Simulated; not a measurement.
# F on Ni (111), part 2 of 4

The task, for Ni: compare the adsorption sites of F.

DFT PBEsol, scalar-relativistic, plane waves, PAW. Earlier steps stand in the parts before.

## Step 3: Changed: mp_grid.grid [10, 10, 1]

Input file input.yaml:

```yaml
crystal:
  lattice:
    - [2.4488173384, 0.0, 0.0]
    - [-1.2244086692, 2.1207380243, 0.0]
    - [0.0, 0.0, 24.9983529523]
  atoms:
    - { symbol: Ni, position: [0.6666666667, 0.3333333333, 0.3400224013], spin: 0.73 }
    - { symbol: Ni, position: [0.3333333333, 0.6666666667, 0.4200057102], spin: 0.8 }
    - { symbol: Ni, position: [0.0, 0.0, 0.5002110706], spin: 0.8 }
    - { symbol: Ni, position: [0.6666666667, 0.3333333333, 0.5794809932], spin: 0.74 }
    - { symbol: F, position: [0.6666666667, 0.3333333333, 0.6484604589], spin: 1.0 }
basis:
  ecutwfc: 420
kpoints:
  mp_grid: { grid: [10, 10, 1] }
hamiltonian:
  xc: pbesol
scf:
  occupations: { method: gaussian, width: 0.1 }
output:
  forces: true
  eigenvalues: true
magnetization:
  spin_polarized: true
efield:
  axis: 3
  dipole_correction: true
  ramp_width: 0.04
```

Started as:

```bash
dft run input.yaml --threads 2 --pin off --max-ram 5120MiB --backend cpu --events-out ev --progress --plain --runs-dir out
```

Log:

```text
Warning: RAYON_NUM_THREADS=2 ignored (pool sized by the plan → 2); use --threads N
Engine: dft, aarch64-unknown-linux-gnu
Pseudopotentials: kind: paw
Pseudopotential: Ni, paw, valence charge 18, recommended cutoff 420 eV (normal), Ni.paw
Pseudopotential: F, paw, valence charge 7, recommended cutoff 420 eV (normal), F.paw
Functional definition: PBEsol
  exchange = pbesol_x
  correlation = pbesol_c
Crystal: 5 atoms, lattice volume = 129.824 Å³
Basis set: ecut = 420 eV, 2453 PW (Γ), exchange–correlation on 36×36×360 points (8 copies of the dense FFT grid, shifted against one another)
Bands: 50, of which v1, the nominal top of the filled ones, is band 40 counted from 1 (39 counted from 0)
Symmetry: 6 space group operations
k-points: 14 of 100 (time reversal used)
Non-local potential: Ni, projectors of the file, l = 0: 3, l = 1: 2, l = 2: 3, l = 3: 1
Non-local potential: F, projectors of the file, l = 0: 2, l = 1: 2, l = 2: 1
PAW form: soft (Blöchl's): semilocal exchange-correlation on the pseudo side does not see the compensation charge
PAW frozen core: Ni, regenerated for the run's functional, and the local potential with it (the file was generated under x = pbe(κ = 0.804, μ = 0.2195149727645171), c = pbe(β = 0.06672455060314922))
PAW frozen core: F, regenerated for the run's functional, and the local potential with it (the file was generated under x = pbe(κ = 0.804, μ = 0.2195149727645171), c = pbe(β = 0.06672455060314922))
PAW one-centre angular grid: Ni, 590 points (default); XC on 64 Gauss nodes
PAW one-centre angular grid: F, 110 points (default); XC on 64 Gauss nodes
Initial density: superposition of atomic densities (neutral atoms: chi_scale 0, normalization atom)
Starting moments: Σ|m| = 4.07 μB on 5 of 5 sites
Initial wavefunctions: pseudopotential atomic-orbital guess
Functional: x = pbesol(κ = 0.804, μ = 0.12345679012345678), c = pbesol(β = 0.046)
SCF iter   1: F=—  HF=-24014.466243 eV  |F-HF|=—  |Δ(HF+E_count)|=         —  Δρ=6.87e-2 (↑2.10e-2 ↓6.87e-2)  dr2=4.50e0  dr2_m=1.71e0  M=3.887 μB ∫|m|=4.115 μB  β_m=1.00  ethr=3.10e-3  p=0.000 e·Å  D=1.87e-6 V/Å  ΔV_dip=-0.00 eV  dr2_dipole=2.51e-1  V_vac-E_F(+/−)=7.29/7.29 eV  ⟨swp⟩=11.6  Hψ=7361  notcnv=0  defer=19
Mixer restart at iter 1: flushing history
efield: sawtooth ramp at fractional position 0.9742 (placed from the atoms, in the widest stretch of the axis that holds none; the zero of the levels goes with the place), width 0.0400; the density the first Hamiltonian is built on has a dipole p = 0.000 e·Å; the dipole correction subtracts the counter field D = 1.87e-6 V/Å, which shifts the + side's vacuum level by -0.00 eV against the − side's; the planar-averaged density in the ramp window peaks in size at 9.7e-6 e/Å³
preconditioner: auto → LDOS  [metal: Δε(μ)=0.050 eV  Ē_g=9.417 eV  σ=0.100 eV  W_gap=0.28  n_scr=18 (ndim 8)  ℏωp=22.3 eV  f_vac=0.581  D(μ)=4.91/eV (n_scr^D=20)]
spin=Collinear: LDOS preconditioning applied to the charge; magnetization (m = ρ↑ − ρ↓) channel mixes plain (no charge-response kernel on spin).
SCF iter   2: F=—  HF=-24014.052042 eV  |F-HF|=—  |Δ(HF+E_count)|=   4.14e-1  Δρ=1.53e-2 (↑1.53e-2 ↓1.52e-2)  dr2=1.12e0  dr2_m=9.82e-3  M=3.806 μB ∫|m|=4.142 μB  β_m=0.31  ethr=3.10e-3  p=-0.029 e·Å  D=-4.07e-2 V/Å  ΔV_dip=1.02 eV  dr2_dipole=2.31e-1  V_vac-E_F(+/−)=7.52/6.50 eV  ⟨swp⟩=2.7  Hψ=2436  notcnv=0  defer=83
density mixer auto → msr1: a metal under ldos (density of states about μ 3.18 of a free-electron gas's, 18 screened modes)
SCF iter   3: F=—  HF=-24015.643141 eV  |F-HF|=—  |Δ(HF+E_count)|=    1.59e0  Δρ=8.43e-3 (↑7.43e-3 ↓8.43e-3)  dr2=4.49e-1  dr2_m=3.13e-3  M=3.791 μB ∫|m|=4.110 μB  β_m=0.46  ethr=1.42e-3  p=-0.052 e·Å  D=-7.24e-2 V/Å  ΔV_dip=1.81 eV  dr2_dipole=9.50e-2  V_vac-E_F(+/−)=7.90/6.10 eV  ⟨swp⟩=2.5  Hψ=2283  notcnv=0  defer=85
SCF iter   4: F=—  HF=-24017.182388 eV  |F-HF|=—  |Δ(HF+E_count)|=    1.54e0  Δρ=1.27e-2 (↑5.55e-3 ↓1.27e-2)  dr2=2.31e-1  dr2_m=3.88e-2  M=3.651 μB ∫|m|=3.970 μB  β_m=0.53  ethr=5.68e-4  p=-0.087 e·Å  D=-1.21e-1 V/Å  ΔV_dip=3.03 eV  dr2_dipole=1.39e-2  V_vac-E_F(+/−)=8.70/5.67 eV  ⟨swp⟩=2.6  Hψ=2197  notcnv=0  defer=94
SCF iter   5: F=—  HF=-24017.619008 eV  |F-HF|=—  |Δ(HF+E_count)|=   4.37e-1  Δρ=7.21e-3 (↑2.53e-3 ↓7.21e-3)  dr2=3.45e-2  dr2_m=2.27e-2  M=3.499 μB ∫|m|=3.821 μB  β_m=0.76  ethr=2.92e-4  p=-0.104 e·Å  D=-1.46e-1 V/Å  ΔV_dip=3.64 eV  dr2_dipole=7.30e-4  V_vac-E_F(+/−)=9.11/5.47 eV  ⟨swp⟩=2.4  Hψ=2580  notcnv=0  defer=98
SCF iter   6: F=—  HF=-24017.717957 eV  |F-HF|=—  |Δ(HF+E_count)|=   9.89e-2  Δρ=5.86e-3 (↑2.04e-3 ↓5.86e-3)  dr2=4.90e-2  dr2_m=7.95e-3  M=3.324 μB ∫|m|=3.665 μB  β_m=0.71  ethr=4.37e-5  p=-0.107 e·Å  D=-1.49e-1 V/Å  ΔV_dip=3.72 eV  dr2_dipole=2.35e-5  V_vac-E_F(+/−)=9.13/5.41 eV  ⟨swp⟩=3.0  Hψ=3162  notcnv=0  defer=106
SCF iter   7: F=—  HF=-24017.715348 eV  |F-HF|=—  |Δ(HF+E_count)|=   2.61e-3  Δρ=2.01e-3 (↑1.28e-3 ↓2.01e-3)  dr2=7.48e-3  dr2_m=9.22e-4  M=3.265 μB ∫|m|=3.614 μB  β_m=0.69  ethr=4.37e-5  p=-0.111 e·Å  D=-1.55e-1 V/Å  ΔV_dip=3.87 eV  dr2_dipole=4.34e-4  V_vac-E_F(+/−)=9.18/5.31 eV  ⟨swp⟩=2.6  Hψ=2717  notcnv=0  defer=108
SCF iter   8: F=—  HF=-24017.714456 eV  |F-HF|=—  |Δ(HF+E_count)|=   8.92e-4  Δρ=1.22e-3 (↑7.89e-4 ↓1.22e-3)  dr2=3.07e-3  dr2_m=1.31e-4  M=3.273 μB ∫|m|=3.622 μB  β_m=0.58  ethr=9.46e-6  p=-0.112 e·Å  D=-1.57e-1 V/Å  ΔV_dip=3.92 eV  dr2_dipole=3.02e-5  V_vac-E_F(+/−)=9.20/5.28 eV  ⟨swp⟩=2.5  Hψ=2673  notcnv=0  defer=108
SCF iter   9: F=—  HF=-24017.713791 eV  |F-HF|=—  |Δ(HF+E_count)|=   6.65e-4  Δρ=4.06e-4 (↑3.85e-4 ↓4.06e-4)  dr2=3.37e-4  dr2_m=5.62e-5  M=3.275 μB ∫|m|=3.624 μB  β_m=0.60  ethr=3.89e-6  p=-0.113 e·Å  D=-1.57e-1 V/Å  ΔV_dip=3.93 eV  dr2_dipole=1.19e-5  V_vac-E_F(+/−)=9.21/5.28 eV  ⟨swp⟩=2.4  Hψ=2148  notcnv=0  defer=108
SCF iter  10: F=—  HF=-24017.713777 eV  |F-HF|=—  |Δ(HF+E_count)|=   1.47e-5  Δρ=2.21e-4 (↑1.44e-4 ↓2.21e-4)  dr2=6.04e-5  dr2_m=2.06e-5  M=3.272 μB ∫|m|=3.621 μB  β_m=0.67  ethr=4.27e-7  p=-0.113 e·Å  D=-1.57e-1 V/Å  ΔV_dip=3.93 eV  dr2_dipole=3.77e-6  V_vac-E_F(+/−)=9.20/5.28 eV  ⟨swp⟩=2.3  Hψ=2448  notcnv=0  defer=108
SCF iter  11: F=—  HF=-24017.713790 eV  |F-HF|=—  |Δ(HF+E_count)|=   1.30e-5  Δρ=1.35e-4 (↑7.10e-5 ↓1.35e-4)  dr2=2.29e-5  dr2_m=3.98e-6  M=3.271 μB ∫|m|=3.621 μB  β_m=0.60  ethr=7.64e-8  p=-0.113 e·Å  D=-1.57e-1 V/Å  ΔV_dip=3.93 eV  dr2_dipole=9.42e-8  V_vac-E_F(+/−)=9.20/5.27 eV  ⟨swp⟩=2.6  Hψ=2690  notcnv=0  defer=108
SCF iter  12: F=—  HF=-24017.713781 eV  |F-HF|=—  |Δ(HF+E_count)|=   8.52e-6  Δρ=7.00e-5 (↑2.07e-5 ↓7.00e-5)  dr2=5.39e-6  dr2_m=1.23e-6  M=3.271 μB ∫|m|=3.621 μB  β_m=0.65  ethr=2.89e-8  p=-0.113 e·Å  D=-1.57e-1 V/Å  ΔV_dip=3.94 eV  dr2_dipole=1.90e-7  V_vac-E_F(+/−)=9.20/5.27 eV  ⟨swp⟩=2.7  Hψ=2539  notcnv=0  defer=108
SCF iter  13: F=—  HF=-24017.713784 eV  |F-HF|=—  |Δ(HF+E_count)|=   2.84e-6  Δρ=2.47e-5 (↑1.18e-5 ↓2.47e-5)  dr2=8.89e-7  dr2_m=1.31e-7  M=3.272 μB ∫|m|=3.621 μB  β_m=0.70  ethr=6.83e-9  p=-0.113 e·Å  D=-1.57e-1 V/Å  ΔV_dip=3.94 eV  dr2_dipole=5.57e-8  V_vac-E_F(+/−)=9.20/5.27 eV  ⟨swp⟩=2.3  Hψ=2017  notcnv=0  defer=108
SCF iter  14: F=—  HF=-24017.713785 eV  |F-HF|=—  |Δ(HF+E_count)|=   7.63e-7  Δρ=1.25e-5 (↑3.88e-6 ↓1.25e-5)  dr2=2.51e-7  dr2_m=3.38e-8  M=3.272 μB ∫|m|=3.621 μB  β_m=0.63  ethr=1.13e-9  p=-0.113 e·Å  D=-1.57e-1 V/Å  ΔV_dip=3.93 eV  dr2_dipole=1.69e-8  V_vac-E_F(+/−)=9.20/5.27 eV  ⟨swp⟩=2.5  Hψ=2526  notcnv=0  defer=108
SCF iter  15: F=—  HF=-24017.713785 eV  |F-HF|=—  |Δ(HF+E_count)|=   7.09e-8  Δρ=3.90e-6 (↑1.27e-6 ↓3.90e-6)  dr2=1.87e-8  dr2_m=4.46e-9  M=3.272 μB ∫|m|=3.621 μB  β_m=0.76  ethr=3.17e-10  p=-0.113 e·Å  D=-1.57e-1 V/Å  ΔV_dip=3.93 eV  dr2_dipole=7.09e-10  V_vac-E_F(+/−)=9.20/5.27 eV  ⟨swp⟩=2.2  Hψ=2001  notcnv=0  defer=108
SCF iter  16: F=-24017.713785 eV  HF=-24017.713785 eV  |F-HF|=1.21e-7  |Δ(HF+E_count)|=   2.06e-8  Δρ=4.20e-6 (↑1.29e-6 ↓4.20e-6)  dr2=9.51e-8  dr2_m=3.08e-9  M=3.272 μB ∫|m|=3.621 μB  ethr=2.36e-11  p=-0.113 e·Å  D=-1.57e-1 V/Å  ΔV_dip=3.93 eV  dr2_dipole=2.85e-8  V_vac-E_F(+/−)=9.20/5.27 eV  ⟨swp⟩=13.6  Hψ=7893  notcnv=0
SCF 1 converged in 16 iterations: F = -24017.713785 eV  dr2 = 9.51e-8
SCF converged after 16 iterations
Magnetization: 3.2721 μB (41.1360 up, 37.8640 down)
Absolute magnetization: 3.6245 μB (∫|ρ↑−ρ↓|, with the PAW one-centre terms)
Spin contamination: 0.0327 ħ² per cell (⟨S²⟩ above its minimum at these occupations)
Per-site moments (μB) at R_I (Å): [(0.676157185315087, 1.0101371520942406), (0.709678306790055, 1.0101371520942406), (0.666080942470601, 1.0041397316384992), (0.9678472066303755, 0.7113038748872401), (0.3174131343234161, 0.7113038748872401)]
Free energy (F): -24017.713785 eV
Harris-Foulkes:  -24017.713785 eV  (|F-HF|=1.21e-7)
Internal energy: -24017.671951 eV  (E = F + TS)
E sigma→0 (E₀):  -24017.692868 eV
Entropy (-TS):   -0.041834 eV (-8.367 meV/atom)
Fermi energy:    1.817070 eV
Dipole field:    D = -0.157116 V/Å  (p = -0.112723 e·Å, saw-weighted, corrected)
Work function:   Φ+ = 9.2009 eV   Φ− = 5.2733 eV
Levels:          The Fermi level and band energies are counted from a zero that moves with the ramp; work functions are not
--- Per-component energies (eV) ---
  E_band       = -2363.316673
  E_kinetic    = 1333.524155
  E_local      = -204960.510119  (includes V_loc(G=0)·N_el)
  E_nonlocal   = 2618.677909
  E_hartree    = 100669.849556
  E_xc         = -415.074447
  E_vxc        = -536.773606  (∫ρ·V_xc dr)
  E_paw        = -6569.613887  (= ΣΔE_a)
  E_vpaw       = -2152.483728  (= ΣTr[D̂ρ^β])
  E_aug_tail   = 0.004061  (compensation charges beyond the density's cutoff)
  E_efield     = 0.008855  (sawtooth field / dipole correction)
  E_vefield    = -5.445185  (∫n·V_field dr)
  E_ewald      = 83304.630368
  E_core_change = 0.831598  (= ΣΔE_core)
  E_smearing   = -0.041834  (= −TS)
  E_closure    = -0.000000  (closes the sum)
  Σ components = -24017.713785   (vs F -24017.713785, Δ=0.00e0)
--- Forces (eV/Å), atoms counted from 1 ---
  atom   1  Ni     0.00000000     0.00000000     0.16513676
  atom   2  Ni     0.00000000    -0.00000000    -0.16290172
  atom   3  Ni     0.00000000    -0.00000000     0.01041735
  atom   4  Ni    -0.00000000     0.00000000     0.00258875
  atom   5  F      0.00000000    -0.00000000    -0.01528016
  max |Σ_I F_I| component: 3.90e-5 eV/Å
--- Band table (eV; the first three rows and the last of 28) ---
  k-point 0 ↑: bands = ["-102.2110", "-101.6699", "-101.6420", "-101.3421", "-63.1207", "-62.4231", "-62.4231", "-62.2675", "-62.1313", "-62.0766", "-62.0766", "-62.0573", "-62.0573", "-61.8297", "-61.8297", "-61.7303", "-20.9249", "-7.2387", "-5.8891", "-4.2213", "-3.6602", "-3.4070", "-0.9801", "-0.8808", "-0.8808", "-0.8378", "-0.8378", "-0.8093", "-0.6572", "-0.6572", "-0.4267", "-0.4267", "-0.3321", "-0.3321", "-0.2797", "0.4761", "0.4761", "0.7231", "0.7231", "1.1302", "1.1302", "1.3426", "1.3426", "1.5567", "6.6979", "7.1443", "8.3603", "10.1156", "10.8078", "11.7437"]
  k-point 1 ↑: bands = ["-102.2083", "-101.6670", "-101.6396", "-101.3395", "-63.1181", "-62.4426", "-62.4278", "-62.2627", "-62.1343", "-62.0925", "-62.0819", "-62.0760", "-62.0614", "-61.8484", "-61.8343", "-61.7284", "-20.8304", "-6.8907", "-5.5681", "-3.9334", "-3.5698", "-3.1745", "-1.2688", "-1.0522", "-1.0035", "-0.8876", "-0.8468", "-0.7302", "-0.7017", "-0.5480", "-0.5139", "-0.4408", "-0.3719", "-0.2929", "-0.2144", "0.3991", "0.4203", "0.5218", "0.7281", "0.9269", "1.1268", "1.3149", "1.3594", "2.5919", "6.9283", "7.4605", "8.6904", "10.4180", "11.1299", "12.0459"]
  k-point 2 ↑: bands = ["-102.2015", "-101.6591", "-101.6335", "-101.3325", "-63.1111", "-62.4928", "-62.4399", "-62.2513", "-62.1598", "-62.1271", "-62.1136", "-62.0957", "-62.0721", "-61.8970", "-61.8464", "-61.7235", "-20.5743", "-5.9083", "-4.7085", "-3.3991", "-3.2077", "-2.5989", "-1.9448", "-1.5209", "-1.2378", "-1.1985", "-0.8986", "-0.8887", "-0.7039", "-0.5316", "-0.3626", "-0.2773", "-0.2246", "-0.0861", "0.0433", "0.1400", "0.3896", "0.4080", "0.7237", "0.8670", "1.1037", "1.2626", "2.0105", "4.0136", "7.5513", "8.4308", "9.6740", "11.3224", "12.0958", "12.9415"]
  k-point 13 ↓: bands = ["-100.9055", "-100.8004", "-100.7283", "-100.4767", "-61.6277", "-61.4723", "-61.4406", "-61.4093", "-61.3895", "-61.3776", "-61.3372", "-61.3084", "-61.2848", "-61.1609", "-61.1252", "-60.9092", "-19.0867", "-2.5705", "-2.4297", "-1.8834", "-1.7394", "-1.6621", "-1.5893", "-1.4408", "-1.2523", "-1.0393", "-0.6838", "-0.5248", "-0.3943", "0.1404", "0.1724", "0.4899", "0.8301", "0.8706", "1.1603", "1.3150", "1.7097", "1.8751", "1.9793", "2.6952", "5.5137", "6.3845", "7.7611", "8.5384", "8.6391", "9.6031", "10.0841", "11.1187", "11.8431", "13.3986"]
```

Run time: 19 s. Hardware: 2 threads of Arm Neoverse V1, shared host; peak memory 0.48 GiB.

```
    run     ending  energy change  gap (eV)  abs. moment (μB)  force (eV/Å)  cycles     time
 step 2  converged              0      0.00              3.71          0.18       -  1.7 min
variant  converged  +1.8 meV/atom      0.00              3.62          0.17      16     19 s
```

Changing the k-point mesh moves the energy by +1.8 meV/atom, and the absolute moment goes from 3.71 to 3.62 μB. The energy is not variational in the mesh, so the sign tells nothing.

[end of part 2 of 4]
